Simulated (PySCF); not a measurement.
# How the numerical set-up moves the result for LiAt, part 3 of 3

PySCF 2.14.0; each run moves one setting of the base script, with the edits that it forces. Earlier steps stand in the parts before.

### 5 Integration grid 4

Run 3 changes integration grid: default → 4.

Contents of input.py:

```python
from pyscf import gto, dft
from pyscf.geomopt.geometric_solver import optimize

mol = gto.M(
    atom='Li 0 0 0; At 0 0 2.52',
    basis='def2-svpd',
    ecp={'At': 'def2-svpd'},
    charge=0,
    spin=0,
    verbose=4,
)
mf = dft.RKS(mol, xc='pw91')
mf.grids.level = 4
mf.kernel()
g = mf.nuc_grad_method()
g.grid_response = True
mol_eq = optimize(g.as_scanner(), maxsteps=30)
print('optimised geometry (angstrom)')
print(mol_eq.tostring('raw'))
print('orbital energies (hartree):', mf.mo_energy[..., max(0, mol.nelec[1]-3):mol.nelec[0]+3].round(4))
```

On the command line:

```console
> OMP_NUM_THREADS=1 python input.py
```

What it wrote:

```text
PySCF version 2.14.0

[INPUT] verbose = 4
[INPUT] num. atoms = 2
[INPUT] num. electrons = 28
[INPUT] charge = 0
[INPUT] spin (= nelec alpha-beta = 2S) = 0
[INPUT] symmetry False subgroup None
[INPUT] Mole.unit = angstrom
[INPUT] Symbol           X                Y                Z      unit          X                Y                Z       unit  Magmom
[INPUT]  1 Li     0.000000000000   0.000000000000   0.000000000000 AA    0.000000000000   0.000000000000   0.000000000000 Bohr   0.0
[INPUT]  2 At     0.000000000000   0.000000000000   2.520000000000 AA    0.000000000000   0.000000000000   4.762109833904 Bohr   0.0

nuclear repulsion = 15.7493217535714
number of shells = 19
number of NR pGTOs = 89
number of NR cGTOs = 47
basis = def2-svpd
ecp = {'At': 'def2-svpd'}

******** <class 'pyscf.dft.rks.RKS'> ********
method = RKS
initial guess = minao
damping factor = 0
level_shift factor = 0
DIIS = <class 'pyscf.scf.diis.CDIIS'>
diis_start_cycle = 1
diis_space = 8
diis_damp = 0
SCF conv_tol = 1e-09
SCF conv_tol_grad = None
SCF max_cycles = 50
direct_scf = True
direct_scf_tol = 1e-13
XC library pyscf.dft.libxc version 7.0.0
    S. Lehtola, C. Steigemann, M. J.T. Oliveira, and M. A.L. Marques.,  SoftwareX 7, 1–5 (2018)
XC functionals = pw91
    J. P. Perdew. In P. Ziesche and H. Eschrig, editors, Proceedings of the 75. WE-Heraeus-Seminar and 21st Annual International Symposium on Electronic Structure of Solids, 11. Berlin, 1991. Akademie Verlag.
    J. P. Perdew, J. A. Chevary, S. H. Vosko, K. A. Jackson, M. R. Pederson, D. J. Singh, and C. Fiolhais.,  Phys. Rev. B 46, 6671 (1992)
    J. P. Perdew, J. A. Chevary, S. H. Vosko, K. A. Jackson, M. R. Pederson, D. J. Singh, and C. Fiolhais.,  Phys. Rev. B 48, 4978 (1993)
    J. P. Perdew. In P. Ziesche and H. Eschrig, editors, Proceedings of the 75. WE-Heraeus-Seminar and 21st Annual International Symposium on Electronic Structure of Solids, 11. Berlin, 1991. Akademie Verlag.
    J. P. Perdew, J. A. Chevary, S. H. Vosko, K. A. Jackson, M. R. Pederson, D. J. Singh, and C. Fiolhais.,  Phys. Rev. B 46, 6671 (1992)
    J. P. Perdew, J. A. Chevary, S. H. Vosko, K. A. Jackson, M. R. Pederson, D. J. Singh, and C. Fiolhais.,  Phys. Rev. B 48, 4978 (1993)
radial grids:
    Treutler-Ahlrichs [JCP 102, 346 (1995); DOI:10.1063/1.469408] (M4) radial grids

becke partition: Becke, JCP 88, 2547 (1988); DOI:10.1063/1.454033
pruning grids: <function nwchem_prune>
grids dens level: 4
symmetrized grids: False
atomic radii adjust function: <function treutler_atomic_radii_adjust>
small_rho_cutoff = 0
Set gradient conv threshold to 3.16228e-05
Initial guess from minao.
tot grids = 62144
init E= -237.924779335655
  HOMO = -1.13130394966895  LUMO = -0.515139209135087  gap/eV = 16.76670
cycle= 1 E= -268.776285649353  delta_E= -30.9  |g|= 2.46  |ddm|= 13.1
  HOMO = -0.028938923422979  LUMO = 0.00904717452957815  gap/eV = 1.03365
cycle= 2 E= -265.127603922927  delta_E= 3.65  |g|= 3.22  |ddm|= 9.28
  HOMO = -0.42628336829746  LUMO = -0.11782370098741  gap/eV = 8.39362
cycle= 3 E= -269.992747673473  delta_E= -4.87  |g|= 0.56  |ddm|= 4.89
  HOMO = -0.170979564194159  LUMO = -0.0726994835095258  gap/eV = 2.67434
cycle= 4 E= -270.06486914252  delta_E= -0.0721  |g|= 0.495  |ddm|= 1.96
  HOMO = -0.172388921544373  LUMO = -0.0668688942629672  gap/eV = 2.87135
cycle= 5 E= -270.172824373374  delta_E= -0.108  |g|= 0.0571  |ddm|= 0.73
  HOMO = -0.18708014567172  LUMO = -0.0858303325364105  gap/eV = 2.75515
cycle= 6 E= -270.173883737124  delta_E= -0.00106  |g|= 0.016  |ddm|= 0.141
  HOMO = -0.186782610962434  LUMO = -0.0858916341367584  gap/eV = 2.74538
cycle= 7 E= -270.174006014244  delta_E= -0.000122  |g|= 0.000823  |ddm|= 0.0254
  HOMO = -0.186935166762881  LUMO = -0.0859953479497531  gap/eV = 2.74671
cycle= 8 E= -270.174006332775  delta_E= -3.19e-07  |g|= 4.8e-05  |ddm|= 0.00223
  HOMO = -0.186933225635484  LUMO = -0.0860245991273167  gap/eV = 2.74586
cycle= 9 E= -270.174006334383  delta_E= -1.61e-09  |g|= 9.53e-06  |ddm|= 0.000169
  HOMO = -0.186935182867827  LUMO = -0.0860260782350215  gap/eV = 2.74588
cycle= 10 E= -270.174006334436  delta_E= -5.27e-11  |g|= 1.1e-06  |ddm|= 2.97e-05
  HOMO = -0.18693468066128  LUMO = -0.0860262447077158  gap/eV = 2.74586
Extra cycle  E= -270.174006334435  delta_E= 1.08e-12  |g|= 1.85e-06  |ddm|= 5.91e-06
converged SCF energy = -270.174006334435
Create scanner for <class 'pyscf.grad.rks.Gradients'>
Create scanner for <class 'pyscf.dft.rks.RKS'>
input.py

Current date and time:

#|     Arguments passed to driver run_optimizer():      |#
logIni                    <dir>
maxiter                   30
----------------------------------------------------------
Custom engine selected.
Bonds will be generated from interatomic distances less than 1.20 times sum of covalent radii
6 internal coordinates being used (instead of 6 Cartesians)
Internal coordinate system (atoms numbered from 1):
Distance 1-2
Translation-X 1-2
Translation-Y 1-2
Translation-Z 1-2
Rotation-A 1-2
Rotation-B 1-2
Rotation-C 1-2
> ===== Optimization Info: ====
> Job type: Energy minimization
> Maximum number of optimization cycles: 30
> Initial / maximum trust radius (Angstrom): 0.100 / 0.300
> Convergence Criteria:
> Will converge when all 5 criteria are reached:
>  |Delta-E| < 1.00e-06
>  RMS-Grad  < 3.00e-04
>  Max-Grad  < 4.50e-04
>  RMS-Disp  < 1.20e-03
>  Max-Disp  < 1.80e-03
> === End Optimization Info ===

Geometry optimization cycle 1
Cartesian coordinates (Angstrom)
 Atom        New coordinates             dX        dY        dZ
  Li   0.000000   0.000000   0.000000    0.000000  0.000000  0.000000
  At   0.000000   0.000000   2.520000    0.000000  0.000000  0.000000

WARN: Mole.unit (angstrom) is changed to Bohr

New geometry
   1 Li     0.000000000000   0.000000000000   0.000000000000 AA    0.000000000000   0.000000000000   0.000000000000 Bohr
   2 At     0.000000000000   0.000000000000   2.520000000000 AA    0.000000000000   0.000000000000   4.762109833904 Bohr

******** <class 'pyscf.scf.hf.RKS_Scanner'> ********
method = RKS_Scanner
initial guess = minao
damping factor = 0
level_shift factor = 0
DIIS = <class 'pyscf.scf.diis.CDIIS'>
diis_start_cycle = 1
diis_space = 8
diis_damp = 0
SCF conv_tol = 1e-09
SCF conv_tol_grad = None
SCF max_cycles = 50
direct_scf = True
direct_scf_tol = 1e-13
XC library pyscf.dft.libxc version 7.0.0
    S. Lehtola, C. Steigemann, M. J.T. Oliveira, and M. A.L. Marques.,  SoftwareX 7, 1–5 (2018)
XC functionals = pw91
    J. P. Perdew. In P. Ziesche and H. Eschrig, editors, Proceedings of the 75. WE-Heraeus-Seminar and 21st Annual International Symposium on Electronic Structure of Solids, 11. Berlin, 1991. Akademie Verlag.
    J. P. Perdew, J. A. Chevary, S. H. Vosko, K. A. Jackson, M. R. Pederson, D. J. Singh, and C. Fiolhais.,  Phys. Rev. B 46, 6671 (1992)
    J. P. Perdew, J. A. Chevary, S. H. Vosko, K. A. Jackson, M. R. Pederson, D. J. Singh, and C. Fiolhais.,  Phys. Rev. B 48, 4978 (1993)
    J. P. Perdew. In P. Ziesche and H. Eschrig, editors, Proceedings of the 75. WE-Heraeus-Seminar and 21st Annual International Symposium on Electronic Structure of Solids, 11. Berlin, 1991. Akademie Verlag.
    J. P. Perdew, J. A. Chevary, S. H. Vosko, K. A. Jackson, M. R. Pederson, D. J. Singh, and C. Fiolhais.,  Phys. Rev. B 46, 6671 (1992)
    J. P. Perdew, J. A. Chevary, S. H. Vosko, K. A. Jackson, M. R. Pederson, D. J. Singh, and C. Fiolhais.,  Phys. Rev. B 48, 4978 (1993)
radial grids:
    Treutler-Ahlrichs [JCP 102, 346 (1995); DOI:10.1063/1.469408] (M4) radial grids

becke partition: Becke, JCP 88, 2547 (1988); DOI:10.1063/1.454033
pruning grids: <function nwchem_prune>
grids dens level: 4
symmetrized grids: False
atomic radii adjust function: <function treutler_atomic_radii_adjust>
small_rho_cutoff = 0
Set gradient conv threshold to 3.16228e-05
tot grids = 62144
init E= -270.174006334435
  HOMO = -0.186935321470522  LUMO = -0.0860260996155642  gap/eV = 2.74588
cycle= 1 E= -270.174006334433  delta_E= 1.93e-12  |g|= 2.92e-06  |ddm|= 8.88e-06
  HOMO = -0.186934397905889  LUMO = -0.0860263539271511  gap/eV = 2.74585
Extra cycle  E= -270.174006334427  delta_E= 5.74e-12  |g|= 4.56e-06  |ddm|= 1.36e-05
converged SCF energy = -270.174006334427

******** <class 'pyscf.grad.rhf.Gradients_Scanner'> for <class 'pyscf.scf.hf.RKS_Scanner'> ********
unit = Eh/Bohr
grid_response = True
--------------- RKS_Scanner gradients ---------------
         x                y                z
0 Li     0.0000000000     0.0000000000    -0.0031431426
1 At    -0.0000000000    -0.0000000000     0.0031431426
----------------------------------------------
cycle 1: E = -270.174006334  dE = -270.174  norm(grad) = 0.00444507
Step    0 : Gradient = 3.143e-03/3.143e-03 (rms/max) Energy = -270.1740063344
Hessian Eigenvalues: 5.00000e-02 5.00000e-02 5.00000e-02 ... 5.00000e-02 5.00000e-02 5.09765e-02

Geometry optimization cycle 2
Cartesian coordinates (Angstrom)
 Atom        New coordinates             dX        dY        dZ
  Li  -0.000000  -0.000000   0.016314   -0.000000 -0.000000  0.016314
  At   0.000000   0.000000   2.503686    0.000000  0.000000 -0.016314
New geometry
   1 Li    -0.000000000000  -0.000000000000   0.016314183088 AA   -0.000000000000  -0.000000000000   0.030829337982 Bohr
   2 At     0.000000000000   0.000000000000   2.503685816912 AA    0.000000000000   0.000000000000   4.731280495922 Bohr

******** <class 'pyscf.scf.hf.RKS_Scanner'> ********
method = RKS_Scanner
initial guess = minao
damping factor = 0
level_shift factor = 0
DIIS = <class 'pyscf.scf.diis.CDIIS'>
diis_start_cycle = 1
diis_space = 8
diis_damp = 0
SCF conv_tol = 1e-09
SCF conv_tol_grad = None
SCF max_cycles = 50
direct_scf = True
direct_scf_tol = 1e-13
XC library pyscf.dft.libxc version 7.0.0
    S. Lehtola, C. Steigemann, M. J.T. Oliveira, and M. A.L. Marques.,  SoftwareX 7, 1–5 (2018)
XC functionals = pw91
    J. P. Perdew. In P. Ziesche and H. Eschrig, editors, Proceedings of the 75. WE-Heraeus-Seminar and 21st Annual International Symposium on Electronic Structure of Solids, 11. Berlin, 1991. Akademie Verlag.
    J. P. Perdew, J. A. Chevary, S. H. Vosko, K. A. Jackson, M. R. Pederson, D. J. Singh, and C. Fiolhais.,  Phys. Rev. B 46, 6671 (1992)
    J. P. Perdew, J. A. Chevary, S. H. Vosko, K. A. Jackson, M. R. Pederson, D. J. Singh, and C. Fiolhais.,  Phys. Rev. B 48, 4978 (1993)
    J. P. Perdew. In P. Ziesche and H. Eschrig, editors, Proceedings of the 75. WE-Heraeus-Seminar and 21st Annual International Symposium on Electronic Structure of Solids, 11. Berlin, 1991. Akademie Verlag.
    J. P. Perdew, J. A. Chevary, S. H. Vosko, K. A. Jackson, M. R. Pederson, D. J. Singh, and C. Fiolhais.,  Phys. Rev. B 46, 6671 (1992)
    J. P. Perdew, J. A. Chevary, S. H. Vosko, K. A. Jackson, M. R. Pederson, D. J. Singh, and C. Fiolhais.,  Phys. Rev. B 48, 4978 (1993)
radial grids:
    Treutler-Ahlrichs [JCP 102, 346 (1995); DOI:10.1063/1.469408] (M4) radial grids

becke partition: Becke, JCP 88, 2547 (1988); DOI:10.1063/1.454033
pruning grids: <function nwchem_prune>
grids dens level: 4
symmetrized grids: False
atomic radii adjust function: <function treutler_atomic_radii_adjust>
small_rho_cutoff = 0
Set gradient conv threshold to 3.16228e-05
tot grids = 62144
init E= -270.175815157088
  HOMO = -0.187029768085743  LUMO = -0.0844084629304502  gap/eV = 2.79247
cycle= 1 E= -270.174104895322  delta_E= 0.00171  |g|= 0.00158  |ddm|= 0.0281
  HOMO = -0.188049136320568  LUMO = -0.0853004544545382  gap/eV = 2.79593
cycle= 2 E= -270.174104551713  delta_E= 3.44e-07  |g|= 0.00176  |ddm|= 0.00562
  HOMO = -0.188094400160329  LUMO = -0.0851691424640313  gap/eV = 2.80074
cycle= 3 E= -270.174105896302  delta_E= -1.34e-06  |g|= 0.000297  |ddm|= 0.00291
  HOMO = -0.188005288580073  LUMO = -0.0851736670934784  gap/eV = 2.79819
cycle= 4 E= -270.174105940302  delta_E= -4.4e-08  |g|= 0.000116  |ddm|= 0.000844
  HOMO = -0.188022565033263  LUMO = -0.0851775472929015  gap/eV = 2.79856
cycle= 5 E= -270.174105944639  delta_E= -4.34e-09  |g|= 7.35e-06  |ddm|= 0.000229
  HOMO = -0.188023198110586  LUMO = -0.0851768030355151  gap/eV = 2.79859
cycle= 6 E= -270.174105944669  delta_E= -3.02e-11  |g|= 8.22e-07  |ddm|= 1.65e-05
  HOMO = -0.188022857392369  LUMO = -0.0851768991236153  gap/eV = 2.79858
Extra cycle  E= -270.174105944669  delta_E= 3.41e-13  |g|= 1.37e-06  |ddm|= 4.27e-06
converged SCF energy = -270.174105944669

******** <class 'pyscf.grad.rhf.Gradients_Scanner'> for <class 'pyscf.scf.hf.RKS_Scanner'> ********
unit = Eh/Bohr
grid_response = True
--------------- RKS_Scanner gradients ---------------
         x                y                z
0 Li    -0.0000000000    -0.0000000000    -0.0000331521
1 At     0.0000000000     0.0000000000     0.0000331521
----------------------------------------------
cycle 2: E = -270.174105945  dE = -9.96102e-05  norm(grad) = 4.68842e-05
Step    1 : Displace = 1.631e-02/1.631e-02 (rms/max) Trust = 1.000e-01 (=) Grad = 3.315e-05/3.315e-05 (rms/max) E (change) = -270.1741059447 (-9.961e-05) Quality = 1.028
Hessian Eigenvalues: 5.00000e-02 5.00000e-02 5.00000e-02 ... 5.00000e-02 5.00000e-02 5.04388e-02

Geometry optimization cycle 3
Cartesian coordinates (Angstrom)
 Atom        New coordinates             dX        dY        dZ
  Li   0.000000   0.000000   0.016488    0.000000  0.000000  0.000174
  At  -0.000000  -0.000000   2.503512   -0.000000 -0.000000 -0.000174
New geometry
   1 Li     0.000000000000   0.000000000000   0.016488090425 AA    0.000000000000   0.000000000000   0.031157975221 Bohr
   2 At    -0.000000000000  -0.000000000000   2.503511909575 AA   -0.000000000000  -0.000000000000   4.730951858683 Bohr

******** <class 'pyscf.scf.hf.RKS_Scanner'> ********
method = RKS_Scanner
initial guess = minao
damping factor = 0
level_shift factor = 0
DIIS = <class 'pyscf.scf.diis.CDIIS'>
diis_start_cycle = 1
diis_space = 8
diis_damp = 0
SCF conv_tol = 1e-09
SCF conv_tol_grad = None
SCF max_cycles = 50
direct_scf = True
direct_scf_tol = 1e-13
XC library pyscf.dft.libxc version 7.0.0
    S. Lehtola, C. Steigemann, M. J.T. Oliveira, and M. A.L. Marques.,  SoftwareX 7, 1–5 (2018)
XC functionals = pw91
    J. P. Perdew. In P. Ziesche and H. Eschrig, editors, Proceedings of the 75. WE-Heraeus-Seminar and 21st Annual International Symposium on Electronic Structure of Solids, 11. Berlin, 1991. Akademie Verlag.
    J. P. Perdew, J. A. Chevary, S. H. Vosko, K. A. Jackson, M. R. Pederson, D. J. Singh, and C. Fiolhais.,  Phys. Rev. B 46, 6671 (1992)
    J. P. Perdew, J. A. Chevary, S. H. Vosko, K. A. Jackson, M. R. Pederson, D. J. Singh, and C. Fiolhais.,  Phys. Rev. B 48, 4978 (1993)
    J. P. Perdew. In P. Ziesche and H. Eschrig, editors, Proceedings of the 75. WE-Heraeus-Seminar and 21st Annual International Symposium on Electronic Structure of Solids, 11. Berlin, 1991. Akademie Verlag.
    J. P. Perdew, J. A. Chevary, S. H. Vosko, K. A. Jackson, M. R. Pederson, D. J. Singh, and C. Fiolhais.,  Phys. Rev. B 46, 6671 (1992)
    J. P. Perdew, J. A. Chevary, S. H. Vosko, K. A. Jackson, M. R. Pederson, D. J. Singh, and C. Fiolhais.,  Phys. Rev. B 48, 4978 (1993)
radial grids:
    Treutler-Ahlrichs [JCP 102, 346 (1995); DOI:10.1063/1.469408] (M4) radial grids

becke partition: Becke, JCP 88, 2547 (1988); DOI:10.1063/1.454033
pruning grids: <function nwchem_prune>
grids dens level: 4
symmetrized grids: False
atomic radii adjust function: <function treutler_atomic_radii_adjust>
small_rho_cutoff = 0
Set gradient conv threshold to 3.16228e-05
tot grids = 62144
init E= -270.174124820949
  HOMO = -0.188024338673727  LUMO = -0.0851594403582867  gap/eV = 2.79910
cycle= 1 E= -270.174105954644  delta_E= 1.89e-05  |g|= 1.86e-05  |ddm|= 0.000306
  HOMO = -0.18803454000966  LUMO = -0.0851692999104081  gap/eV = 2.79911
cycle= 2 E= -270.174105954571  delta_E= 7.3e-11  |g|= 2.19e-05  |ddm|= 6.61e-05
  HOMO = -0.188036732008016  LUMO = -0.0851660126130538  gap/eV = 2.79925
Extra cycle  E= -270.174105954313  delta_E= 2.58e-10  |g|= 3.19e-05  |ddm|= 8.06e-05
converged SCF energy = -270.174105954313

******** <class 'pyscf.grad.rhf.Gradients_Scanner'> for <class 'pyscf.scf.hf.RKS_Scanner'> ********
unit = Eh/Bohr
grid_response = True
--------------- RKS_Scanner gradients ---------------
         x                y                z
0 Li     0.0000000000     0.0000000000     0.0000014700
1 At    -0.0000000000    -0.0000000000    -0.0000014700
----------------------------------------------
cycle 3: E = -270.174105954  dE = -9.64394e-09  norm(grad) = 2.07886e-06
Step    2 : Displace = 1.739e-04/1.739e-04 (rms/max) Trust = 1.414e-01 (+) Grad = 1.470e-06/1.470e-06 (rms/max) E (change) = -270.1741059543 (-9.644e-09) Quality = 0.885
Hessian Eigenvalues: 5.00000e-02 5.00000e-02 5.00000e-02 ... 5.00000e-02 5.00000e-02 5.04388e-02
Converged! =D

    #| If this code has benefited your research, please support us by citing: |#
    #| Wang, L.-P.; Song, C.C. (2016) "Geometry optimization made simple with |#
    #| translation and rotation coordinates", J. Chem, Phys. 144, 214108.     |#
    #|                                     |#
optimised geometry (angstrom)
Li          0.00000000        0.00000000        0.01648809
At         -0.00000000       -0.00000000        2.50351191
orbital energies (hartree): [-0.217  -0.1869 -0.1869 -0.086  -0.0255 -0.0255]
```

Wall time 9.1 s (1 thread of Arm Neoverse V1, shared host).

This run: at the starting geometry E(SCF) = -270.174006 Eh (-0.0042 eV from the base), 10 cycles, optimised bond 2.487 Å in 3 steps; the optimisation lowers the energy by 0.003 eV.

Along the way:

```csv
step,energy from step 1 (hartree)
1,0.000000
2,-0.000100
3,-0.000100
```

The bond:

```csv
bond,before (Å),after (Å),change (Å)
Li1–At2,2.520,2.487,-0.033
```

### 6 Side by side

What follows sums up all 3 parts.

```csv
run,E(SCF) (hartree),from base (eV),cycles,gap (eV),functions,after the SCF
base,-270.173854,0,10,2.75,47,"bond 2.488 Å, -0.003 eV"
def2-tzvp,-270.185825,-0.3257,10,2.72,64,"bond 2.482 Å, -0.004 eV"
sbkjc,-11.457663,not comparable,6,2.99,16,"bond 2.541 Å, -0.001 eV"
integration grid 4,-270.174006,-0.0042,10,2.75,47,"bond 2.487 Å, -0.003 eV"
```

SCF columns refer to the geometry typed in the script.

Wall time on 1 thread of Arm Neoverse V1, shared host, start-up included: base 7.4 s; def2-tzvp 12 s; sbkjc 2.5 s; integration grid 4 9.1 s.

**Reading.** The largest comparable shift of the SCF energy, -0.326 eV, comes with the run “def2-tzvp”. def2-tzvp (64 functions) gives an energy 0.33 eV lower than def2-svpd (47).
